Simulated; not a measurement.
# TaN: C on a N site

What does C on a N site do to the electrons of TaN (P-6m2 host)? The defect is relaxed in a supercell and its densities are compared with the perfect crystal's.

Method: DFT PBE, scalar-relativistic, plane waves, PAW.

### 1 The structure to begin with

Symmetry: P-6m2, No. 187, hexagonal system. Conventional cell: a = 2.938 Å, b = 2.938 Å, c = 2.883 Å, α = 90.00°, β = 90.00°, γ = 120.00°. Ta (site symmetry -6m2) has 6 N at 2.23 Å in its first shell of neighbours. N (site symmetry -6m2) has 6 Ta at 2.23 Å in its first shell of neighbours.

Coordinates:

```cif
data_structure
_symmetry_space_group_name_H-M 'P-6m2'
_symmetry_Int_Tables_number 187
_cell_length_a 2.9380
_cell_length_b 2.9380
_cell_length_c 2.8830
_cell_angle_alpha 90.000
_cell_angle_beta 90.000
_cell_angle_gamma 120.000
_cell_volume 21.55
loop_
_atom_site_label
_atom_site_type_symbol
_atom_site_symmetry_multiplicity
_atom_site_Wyckoff_symbol
_atom_site_fract_x
_atom_site_fract_y
_atom_site_fract_z
_atom_site_occupancy
Ta1 Ta 1 b 0.00000 0.00000 0.50000 1
N1 N 1 e 0.66667 0.33333 0.00000 1
```

The runs take a perfect supercell of 54 atoms; the defect goes to fractional position (0.000, 0.000, 0.000).

### 2 The perfect supercell

File input.yaml:

```yaml
crystal:
  lattice:
    - [8.814, 0.0, 0.0]
    - [-4.407, 7.633148, 0.0]
    - [0.0, 0.0, 8.649]
  atoms:
    - { symbol: Ta, position: [0.111111, 0.222222, 0.166667] }
    - { symbol: Ta, position: [0.111111, 0.222222, 0.5] }
    - { symbol: Ta, position: [0.111111, 0.222222, 0.833333] }
    - { symbol: Ta, position: [0.111111, 0.555556, 0.166667] }
    - { symbol: Ta, position: [0.111111, 0.555556, 0.5] }
    - { symbol: Ta, position: [0.111111, 0.555556, 0.833333] }
    - { symbol: Ta, position: [0.111111, 0.888889, 0.166667] }
    - { symbol: Ta, position: [0.111111, 0.888889, 0.5] }
    - { symbol: Ta, position: [0.111111, 0.888889, 0.833333] }
    - { symbol: Ta, position: [0.444444, 0.222222, 0.166667] }
    - { symbol: Ta, position: [0.444444, 0.222222, 0.5] }
    - { symbol: Ta, position: [0.444444, 0.222222, 0.833333] }
    - { symbol: Ta, position: [0.444444, 0.555556, 0.166667] }
    - { symbol: Ta, position: [0.444444, 0.555556, 0.5] }
    - { symbol: Ta, position: [0.444444, 0.555556, 0.833333] }
    - { symbol: Ta, position: [0.444444, 0.888889, 0.166667] }
    - { symbol: Ta, position: [0.444444, 0.888889, 0.5] }
    - { symbol: Ta, position: [0.444444, 0.888889, 0.833333] }
    - { symbol: Ta, position: [0.777778, 0.222222, 0.166667] }
    - { symbol: Ta, position: [0.777778, 0.222222, 0.5] }
    - { symbol: Ta, position: [0.777778, 0.222222, 0.833333] }
    - { symbol: Ta, position: [0.777778, 0.555556, 0.166667] }
    - { symbol: Ta, position: [0.777778, 0.555556, 0.5] }
    - { symbol: Ta, position: [0.777778, 0.555556, 0.833333] }
    - { symbol: Ta, position: [0.777778, 0.888889, 0.166667] }
    - { symbol: Ta, position: [0.777778, 0.888889, 0.5] }
    - { symbol: Ta, position: [0.777778, 0.888889, 0.833333] }
    - { symbol: "N", position: [0.0, 0.0, 0.0] }
    - { symbol: "N", position: [0.0, 0.0, 0.333333] }
    - { symbol: "N", position: [0.0, 0.0, 0.666667] }
    - { symbol: "N", position: [0.0, 0.333333, 0.0] }
    - { symbol: "N", position: [0.0, 0.333333, 0.333333] }
    - { symbol: "N", position: [0.0, 0.333333, 0.666667] }
    - { symbol: "N", position: [0.0, 0.666667, 0.0] }
    - { symbol: "N", position: [0.0, 0.666667, 0.333333] }
    - { symbol: "N", position: [0.0, 0.666667, 0.666667] }
    - { symbol: "N", position: [0.333333, 0.0, 0.0] }
    - { symbol: "N", position: [0.333333, 0.0, 0.333333] }
    - { symbol: "N", position: [0.333333, 0.0, 0.666667] }
    - { symbol: "N", position: [0.333333, 0.333333, 0.0] }
    - { symbol: "N", position: [0.333333, 0.333333, 0.333333] }
    - { symbol: "N", position: [0.333333, 0.333333, 0.666667] }
    - { symbol: "N", position: [0.333333, 0.666667, 0.0] }
    - { symbol: "N", position: [0.333333, 0.666667, 0.333333] }
    - { symbol: "N", position: [0.333333, 0.666667, 0.666667] }
    - { symbol: "N", position: [0.666667, 0.0, 0.0] }
    - { symbol: "N", position: [0.666667, 0.0, 0.333333] }
    - { symbol: "N", position: [0.666667, 0.0, 0.666667] }
    - { symbol: "N", position: [0.666667, 0.333333, 0.0] }
    - { symbol: "N", position: [0.666667, 0.333333, 0.333333] }
    - { symbol: "N", position: [0.666667, 0.333333, 0.666667] }
    - { symbol: "N", position: [0.666667, 0.666667, 0.0] }
    - { symbol: "N", position: [0.666667, 0.666667, 0.333333] }
    - { symbol: "N", position: [0.666667, 0.666667, 0.666667] }
basis:
  ecutwfc: 420
  fft_grid_basis: typed
kpoints:
  mp_grid: { grid: [3, 3, 2] }
hamiltonian:
  xc: pbe
  pseudopotentials: { kind: paw }
scf:
  occupations: { method: gaussian, width: 0.05 }
output:
  forces: true
  stress: false
  eigenvalues: true
  bader: false
  write_density: true
  volumetric_format: npy
```

Started as:

```console
> dft run input.yaml --threads 8 --pin off --max-ram 16384MiB --backend cpu --events-out ev --progress --plain --runs-dir out
```

The program printed, cut to the lines that bear on the results:

```text
Warning: the atoms were moved onto the symmetric positions of the space group found under crystal.symmetry.tolerance 1.0e-5 (fractional; no operation is sought that the atoms, as they stand in a round, miss by more than twice it, and no atom is moved by as much as it), and the run uses [...]
Warning: RAYON_NUM_THREADS=8 ignored (pool sized by the plan → 8); use --threads N
[...]
Pseudopotentials: kind: paw
Pseudopotential: Ta, paw, valence charge 13, recommended cutoff 420 eV (normal), Ta.paw
Pseudopotential: N, paw, valence charge 5, recommended cutoff 420 eV (normal), N.paw
Functional definition: PBE
[...]
Crystal: 54 atoms, lattice volume = 581.892 Å³
Basis set: ecut = 420 eV, 11435 PW (Γ), exchange–correlation on 120×120×120 points (8 copies of the dense FFT grid, shifted against one another)
Bands: 297, of which v1, the nominal top of the filled ones, is band 243 counted from 1 (242 counted from 0)
Symmetry: 324 space group operations
Space group: P-6m2 (ITA 187), of the structure as read, at distance tolerance 8.3e-5 Å
k-points: 6 of 18 (time reversal used)
[...]
SCF iter   1: F=—  HF=-278600.173233 eV  |F-HF|=—  |Δ(HF+E_count)|=         —  Δρ=7.98e-3  dr2=1.67e-1  ethr=1.77e-3  ⟨swp⟩=5.8  Hψ=6586  notcnv=0  defer=113
[...]
SCF iter   7: F=-278600.208777 eV  HF=-278600.208777 eV  |F-HF|=5.36e-9  |Δ(HF+E_count)|=   9.87e-8  Δρ=1.58e-6  dr2=1.33e-8  ethr=2.06e-11  ⟨swp⟩=10.7  Hψ=7012  notcnv=0
[...]
SCF converged after 7 iterations
Free energy (F): -278600.208777 eV
[...]
E sigma→0 (E₀):  -278600.206210 eV
Entropy (-TS):   -0.005134 eV (-0.095 meV/atom)
Fermi energy:    20.457756 eV
[...]
--- Forces (eV/Å), atoms counted from 1 ---
  atom   1  Ta     0.00000000    -0.00000000     0.00000000
  atom   2  Ta     0.00000000    -0.00000000     0.00000000
  atom   3  Ta     0.00000000     0.00000000     0.00000000
  atom   4  Ta     0.00000000    -0.00000000     0.00000000
  atom   5  Ta     0.00000000     0.00000000     0.00000000
  atom   6  Ta     0.00000000    -0.00000000     0.00000000
  atom   7  Ta    -0.00000000     0.00000000     0.00000000
  atom   8  Ta    -0.00000000     0.00000000     0.00000000
[...]
--- Band table (eV; the first three rows and the last of 6) ---
[...]
```

It took 12 s on 8 threads of Intel Xeon Platinum 8259CL at 2.50GHz (Skylake/Cascade Lake), shared host; peak memory 4.3 GiB.

### 3 Relaxing the defect cell

Atoms within 3.2 Å of the site are nudged at random by about 0.03 Å, and the nearest get small starting moments, so that symmetry and spin can break.

File input.yaml:

```yaml
crystal:
  lattice:
    - [8.814, 0.0, 0.0]
    - [-4.407, 7.633148, 0.0]
    - [0.0, 0.0, 8.649]
  atoms:
    - { symbol: Ta, position: [0.1144783031, 0.2247681803, 0.1669105833], spin: 0.5 }
    - { symbol: Ta, position: [0.111111, 0.222222, 0.5] }
    - { symbol: Ta, position: [0.1176486107, 0.227423931, 0.8328051017], spin: 0.5 }
    - { symbol: Ta, position: [0.111111, 0.555556, 0.166667] }
    - { symbol: Ta, position: [0.111111, 0.555556, 0.5] }
    - { symbol: Ta, position: [0.111111, 0.555556, 0.833333] }
    - { symbol: Ta, position: [0.1048769525, 0.8852162764, 0.1654950038], spin: 0.5 }
    - { symbol: Ta, position: [0.111111, 0.888889, 0.5] }
    - { symbol: Ta, position: [0.1087353948, 0.8858932848, 0.8344010246], spin: 0.5 }
    - { symbol: Ta, position: [0.444444, 0.222222, 0.166667] }
    - { symbol: Ta, position: [0.444444, 0.222222, 0.5] }
    - { symbol: Ta, position: [0.444444, 0.222222, 0.833333] }
    - { symbol: Ta, position: [0.444444, 0.555556, 0.166667] }
    - { symbol: Ta, position: [0.444444, 0.555556, 0.5] }
    - { symbol: Ta, position: [0.444444, 0.555556, 0.833333] }
    - { symbol: Ta, position: [0.444444, 0.888889, 0.166667] }
    - { symbol: Ta, position: [0.444444, 0.888889, 0.5] }
    - { symbol: Ta, position: [0.444444, 0.888889, 0.833333] }
    - { symbol: Ta, position: [0.777778, 0.222222, 0.166667] }
    - { symbol: Ta, position: [0.777778, 0.222222, 0.5] }
    - { symbol: Ta, position: [0.777778, 0.222222, 0.833333] }
    - { symbol: Ta, position: [0.777778, 0.555556, 0.166667] }
    - { symbol: Ta, position: [0.777778, 0.555556, 0.5] }
    - { symbol: Ta, position: [0.777778, 0.555556, 0.833333] }
    - { symbol: Ta, position: [0.7748513844, 0.8850536982, 0.165842941], spin: 0.5 }
    - { symbol: Ta, position: [0.777778, 0.888889, 0.5] }
    - { symbol: Ta, position: [0.7803347768, 0.8942332243, 0.8428388479], spin: 0.5 }
    - { symbol: C, position: [0.00023011, -0.0042642526, 0.0055122437], spin: 0.5 }
    - { symbol: "N", position: [-0.002468024, -0.0009419992, 0.3344013276] }
    - { symbol: "N", position: [0.0003687285, -0.0004923364, 0.6642643123] }
    - { symbol: "N", position: [0.0046970656, 0.3388114071, 0.0088489122] }
    - { symbol: "N", position: [0.0, 0.333333, 0.333333] }
    - { symbol: "N", position: [0.0, 0.333333, 0.666667] }
    - { symbol: "N", position: [0.0069335271, 0.6717177328, -0.0011473059] }
    - { symbol: "N", position: [0.0, 0.666667, 0.333333] }
    - { symbol: "N", position: [0.0, 0.666667, 0.666667] }
    - { symbol: "N", position: [0.3347242889, -0.0028798896, -0.005063636] }
    - { symbol: "N", position: [0.333333, 0.0, 0.333333] }
    - { symbol: "N", position: [0.333333, 0.0, 0.666667] }
    - { symbol: "N", position: [0.3375514493, 0.3312250771, 0.00381396] }
    - { symbol: "N", position: [0.333333, 0.333333, 0.333333] }
    - { symbol: "N", position: [0.333333, 0.333333, 0.666667] }
    - { symbol: "N", position: [0.333333, 0.666667, 0.0] }
    - { symbol: "N", position: [0.333333, 0.666667, 0.333333] }
    - { symbol: "N", position: [0.333333, 0.666667, 0.666667] }
    - { symbol: "N", position: [0.666520464, -0.0001934406, -0.001791485] }
    - { symbol: "N", position: [0.666667, 0.0, 0.333333] }
    - { symbol: "N", position: [0.666667, 0.0, 0.666667] }
    - { symbol: "N", position: [0.666667, 0.333333, 0.0] }
    - { symbol: "N", position: [0.666667, 0.333333, 0.333333] }
    - { symbol: "N", position: [0.666667, 0.333333, 0.666667] }
    - { symbol: "N", position: [0.670681616, 0.6688957775, -0.0009422511] }
    - { symbol: "N", position: [0.666667, 0.666667, 0.333333] }
    - { symbol: "N", position: [0.666667, 0.666667, 0.666667] }
magnetization:
  spin_polarized: true
basis:
  ecutwfc: 420
  fft_grid_basis: typed
kpoints:
  mp_grid: { grid: [3, 3, 2] }
hamiltonian:
  xc: pbe
  pseudopotentials: { kind: paw }
scf:
  occupations: { method: gaussian, width: 0.05 }
output:
  forces: true
  stress: false
  eigenvalues: false
  bader: false
  write_density: false
  volumetric_format: npy
  populations: true
relax:
  adjacent_minimum: "off"
  max_steps: 30
  f_tol: 0.05
```

Started as:

```console
> dft run input.yaml --threads 8 --pin off --max-ram 16384MiB --backend cpu --events-out ev --progress --plain --runs-dir out
```

The program printed:

```text
settings of this run that can trade accuracy for cost: output.eigenvalues: false. Do not mix this run's numbers with those of runs without the same settings; the input reference describes each key
Warning: RAYON_NUM_THREADS=8 ignored (pool sized by the plan → 8); use --threads N
Engine: dft, x86_64-unknown-linux-gnu
Pseudopotentials: kind: paw
Pseudopotential: Ta, paw, valence charge 13, recommended cutoff 420 eV (normal), Ta.paw
Pseudopotential: C, paw, valence charge 4, recommended cutoff 420 eV (normal), C.paw
Pseudopotential: N, paw, valence charge 5, recommended cutoff 420 eV (normal), N.paw
Functional definition: PBE
  parameter kappa = 0.804
  parameter beta = 0.06672455060314922
  exchange = pbe_x(kappa = kappa, mu = beta*pi^2/3)
  correlation = pbe_c(beta = beta)
Crystal: 54 atoms, lattice volume = 581.892 Å³
Basis set: ecut = 420 eV, 11435 PW (Γ), exchange–correlation on 120×120×120 points (8 copies of the dense FFT grid, shifted against one another)
Bands: 299, of which v1, the nominal top of the filled ones, is band 243 counted from 1 (242 counted from 0)
Symmetry: 1 space group operations
Space group: P1 (ITA 1), of the structure as read, at distance tolerance 8.3e-5 Å
Magnetic group: BNS 1.1 (UNI 1), of the structure as read, at distance tolerance 8.3e-5 Å
k-points: 10 of 18 (time reversal used)
Non-local potential: Ta, projectors of the file, l = 0: 3, l = 1: 2, l = 2: 2, l = 3: 1
Non-local potential: C, projectors of the file, l = 0: 2, l = 1: 2, l = 2: 1
Non-local potential: N, projectors of the file, l = 0: 2, l = 1: 2, l = 2: 1
PAW form: soft (Blöchl's): semilocal exchange-correlation on the pseudo side does not see the compensation charge
PAW one-centre angular grid: Ta, 590 points (default); XC on 64 Gauss nodes
PAW one-centre angular grid: C, 110 points (default); XC on 64 Gauss nodes
PAW one-centre angular grid: N, 110 points (default); XC on 64 Gauss nodes
Initial density: superposition of atomic densities (chi_scale 0.1, normalization cell, long waves kept (reshape's long-wave potential 0.18 eV rms))
Starting moments: Σ|m| = 3.5 μB on 7 of 54 sites
Initial wavefunctions: pseudopotential atomic-orbital guess
Functional: x = pbe(κ = 0.804, μ = 0.2195149727645171), c = pbe(β = 0.06672455060314922)
SCF iter   1: F=—  HF=-278457.689875 eV  |F-HF|=—  |Δ(HF+E_count)|=         —  Δρ=2.96e-2 (↑2.68e-2 ↓2.96e-2)  dr2=2.24e1  dr2_m=2.29e-1  M=0.154 μB ∫|m|=1.295 μB  β_m=0.30  ethr=3.10e-3  ⟨swp⟩=5.8  Hψ=22119  notcnv=0  defer=252
Mixer restart at iter 1: flushing history
preconditioner: auto → Kerker (q_TF=auto, 2.647 Å⁻¹)  [metal: Δε(μ)=0.020 eV  Ē_g=9.999 eV  σ=0.050 eV  W_gap=0.21  n_scr=198 (ndim 8)  ℏωp=25.2 eV  f_vac=0.000  D(μ)=4.09/eV (n_scr^D=20)]
spin=Collinear: Kerker preconditioning applied to the charge; magnetization (m = ρ↑ − ρ↓) channel mixes plain (no charge-response kernel on spin).
SCF iter   2: F=—  HF=-278461.890630 eV  |F-HF|=—  |Δ(HF+E_count)|=    4.20e0  Δρ=2.26e-2 (↑2.02e-2 ↓2.26e-2)  dr2=1.56e1  dr2_m=1.25e-1  M=0.117 μB ∫|m|=1.052 μB  β_m=0.65  ethr=3.10e-3  ⟨swp⟩=1.8  Hψ=7126  notcnv=0  defer=364
SCF iter   3: F=—  HF=-278465.555963 eV  |F-HF|=—  |Δ(HF+E_count)|=    3.67e0  Δρ=6.26e-3 (↑5.99e-3 ↓6.26e-3)  dr2=3.36e0  dr2_m=3.94e-3  M=0.024 μB ∫|m|=0.313 μB  β_m=0.70  ethr=3.10e-3  ⟨swp⟩=2.4  Hψ=8320  notcnv=0  defer=987
SCF iter   4: F=—  HF=-278464.920355 eV  |F-HF|=—  |Δ(HF+E_count)|=   6.36e-1  Δρ=3.09e-3 (↑3.09e-3 ↓3.06e-3)  dr2=2.96e-1  dr2_m=5.56e-4  M=-0.012 μB ∫|m|=0.052 μB  β_m=0.85  ethr=6.92e-4  ⟨swp⟩=2.4  Hψ=7642  notcnv=0  defer=990
SCF iter   5: F=—  HF=-278465.292920 eV  |F-HF|=—  |Δ(HF+E_count)|=         —  Δρ=1.07e-3 (↑1.07e-3 ↓1.01e-3)  dr2=5.03e-2  dr2_m=4.62e-5  M=-0.001 μB ∫|m|=0.024 μB  β_m=0.85  ethr=6.10e-5  ⟨swp⟩=2.9  Hψ=8264  notcnv=0  defer=990
Mixer restart at iter 5: flushing history
[... 124 lines left out ...]
    - { symbol: C, position: [0.00040875798631954453, 0.000114365068929847, 0.00026466973680683243] }
    - { symbol: N, position: [0.0003370339976160029, -7.653629898453343e-6, 0.3345926474974842] }
    - { symbol: N, position: [0.00034124652549419353, 7.417253256238575e-5, 0.6659447640172527] }
    - { symbol: N, position: [0.0004535429082478115, 0.3345802727354483, 0.0005130243004648946] }
    - { symbol: N, position: [-0.0002467986607831152, 0.33348595477407866, 0.3341927199082455] }
    - { symbol: N, position: [-0.00023440853009565332, 0.3334870056987391, 0.6664867390299739] }
    - { symbol: N, position: [0.00046908078884405624, 0.6657892134129744, 0.0002725874519312992] }
    - { symbol: N, position: [-0.0002463977349956292, 0.6661089036749487, 0.3341350534648328] }
    - { symbol: N, position: [-0.0002516060789121699, 0.6660688714331678, 0.6664719140030405] }
    - { symbol: N, position: [0.3349432308110065, 9.862095163127693e-5, 0.00016002306165471868] }
    - { symbol: N, position: [0.3344089819242037, 0.0006977618673707755, 0.33416793712609466] }
    - { symbol: N, position: [0.33439516359343446, 0.0007064126527379413, 0.6664031144976645] }
    - { symbol: N, position: [0.33479084071856624, 0.33445647084486146, 0.00035945257788294735] }
    - { symbol: N, position: [0.33433585759937556, 0.3334471491988159, 0.33413241695546797] }
    - { symbol: N, position: [0.33426581595566895, 0.33342210947091566, 0.6665282570270897] }
    - { symbol: N, position: [0.3337959562373565, 0.6667452305668536, 0.0003052218574304851] }
    - { symbol: N, position: [0.33371276226012964, 0.6667603600558284, 0.3337103071072581] }
    - { symbol: N, position: [0.33367364253966025, 0.6667361936702051, 0.6668846912073678] }
    - { symbol: N, position: [0.666084619540783, 6.52921635302524e-5, 0.00017847785502493707] }
    - { symbol: N, position: [0.6669497254284618, 0.0006875445626059891, 0.3341515797004953] }
    - { symbol: N, position: [0.6669904130447457, 0.0007347135919540082, 0.6664269480373165] }
    - { symbol: N, position: [0.6671424057420747, 0.3334764497719408, 0.0003071187448887446] }
    - { symbol: N, position: [0.6670288083909588, 0.3334481917375155, 0.3336315742284703] }
    - { symbol: N, position: [0.6670096329695377, 0.3334015134883584, 0.6669875459013541] }
    - { symbol: N, position: [0.6660437118291042, 0.6657212912012268, 0.0002795544061992819] }
    - { symbol: N, position: [0.6669508059445076, 0.6660744364256752, 0.33412482847895014] }
    - { symbol: N, position: [0.6669025595804937, 0.666021413580895, 0.6664135356458861] }
--- Löwdin populations: 54 sites ---
  site symbol       q [e]    m [muB]
     0     Ta     12.2356    -0.0000
     1     Ta     12.2215     0.0000
     2     Ta     12.2355    -0.0000
     3     Ta     12.2257     0.0000
     4     Ta     12.2241    -0.0000
     5     Ta     12.2257     0.0000
     6     Ta     12.2356    -0.0000
     7     Ta     12.2216    -0.0000
     8     Ta     12.2356    -0.0000
     9     Ta     12.2186     0.0000
    10     Ta     12.2220    -0.0000
    11     Ta     12.2185     0.0000
    12     Ta     12.2257     0.0000
    13     Ta     12.2241     0.0000
    14     Ta     12.2257     0.0000
    15     Ta     12.2257    -0.0000
    16     Ta     12.2240     0.0000
    17     Ta     12.2256    -0.0000
    18     Ta     12.2186     0.0000
    19     Ta     12.2219     0.0000
    20     Ta     12.2185     0.0000
    21     Ta     12.2185     0.0000
    22     Ta     12.2220     0.0000
    23     Ta     12.2186    -0.0000
    24     Ta     12.2354     0.0000
    25     Ta     12.2216    -0.0000
    26     Ta     12.2355     0.0000
    27      C      4.7718     0.0000
    28      N      5.6806     0.0000
    29      N      5.6806     0.0000
    30      N      5.6798     0.0000
    31      N      5.6876     0.0000
    32      N      5.6876    -0.0000
    33      N      5.6797    -0.0000
    34      N      5.6876    -0.0000
    35      N      5.6876    -0.0000
    36      N      5.6798     0.0000
    37      N      5.6876     0.0000
    38      N      5.6876     0.0000
    39      N      5.6797    -0.0000
    40      N      5.6876    -0.0000
    41      N      5.6876    -0.0000
    42      N      5.6853    -0.0000
    43      N      5.6879     0.0000
    44      N      5.6879     0.0000
    45      N      5.6797    -0.0000
    46      N      5.6876     0.0000
    47      N      5.6876     0.0000
    48      N      5.6854    -0.0000
    49      N      5.6848    -0.0000
    50      N      5.6848    -0.0000
    51      N      5.6797    -0.0000
    52      N      5.6876     0.0000
    53      N      5.6876     0.0000
  spilling = 0.004824 (of n_electrons = 485.000000)
settings of this run that can trade accuracy for cost: output.eigenvalues: false. Do not mix this run's numbers with those of runs without the same settings; the input reference describes each key
```

It took 3.9 min on 8 threads of Intel Xeon Platinum 8259CL at 2.50GHz (Skylake/Cascade Lake), shared host; peak memory 7 GiB.

```csv
step,energy from step 1 (eV),largest force component (eV/Å)
1,0.000,2.505
2,-0.123,1.723
3,-0.429,0.029
4,-0.429,0.029
```

(Continued in part 2 of 2.)
